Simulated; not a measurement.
MoRu:

```
Ru Mo
1.0
     2.77741    0.00000    0.00000
    -1.38871    2.40531    0.00000
     0.00000    0.00000    4.46371
Ru Mo
1 1
Direct
  0.33333 0.66667 0.50000
  0.66667 0.33333 0.00000
```

The cell comes from a database or a generator and needn't be the stable form of this composition.

- Program: an electronic-structure code
- Task: relaxation of cell and atoms
- Functional: HSEsol
- Potentials or basis: built-in PAW
- Cutoff: 420 eV (not typed: the program's choice for these potentials)
- k mesh: 6 × 6 × 3
- Occupations: fermi-dirac, width 0.05 eV
- Spin: no spin polarisation

At the start: volume 14.91 Å³/atom.

**Question.** Where does the relaxation end?

**Answer.** It ends after 6 steps and the volume is 13.94 Å³/atom (-6.5 %); space group P-6m2 (No. 187, to 0.05 Å).

Step by step:
```
step  energy change (eV)  largest force (eV/Å)  volume (Å³)
   1              0.0000                0.0000        29.82
   2             -0.0482                0.0000        26.38
   3             -0.1375                0.0000        28.06
   4             -0.1397                0.0000        27.90
   5             -0.1398                0.0000        27.88
   6             -0.1392                0.0000        27.88
```

Final structure:
```
Ru Mo
1.0
     2.69415    0.00000    0.00000
    -1.34707    2.33320    0.00000
     0.00000    0.00000    4.43539
Ru Mo
1 1
Direct
  0.33333 0.66667 0.50000
  0.66667 0.33333 0.00000
```

Caveat: the k mesh is coarse (spacing up to 0.47 Å⁻¹), so the values aren't converged, least of all with exact exchange; the plane-wave basis is chosen anew once the cell has moved, so the energies of steps on either side of that aren't comparable; the PAW data sets come from PBE, with cores solved anew for the run's functional, which leaves a small shift of forces and pressure.

Run time: the HSEsol cell relaxation behind this (2 atoms in its input) took 55 s of wall time on one NVIDIA H100 GPU, with 2 threads of AMD EPYC 7R13 (Zen 3). The host was shared with other jobs. The program was a development build.
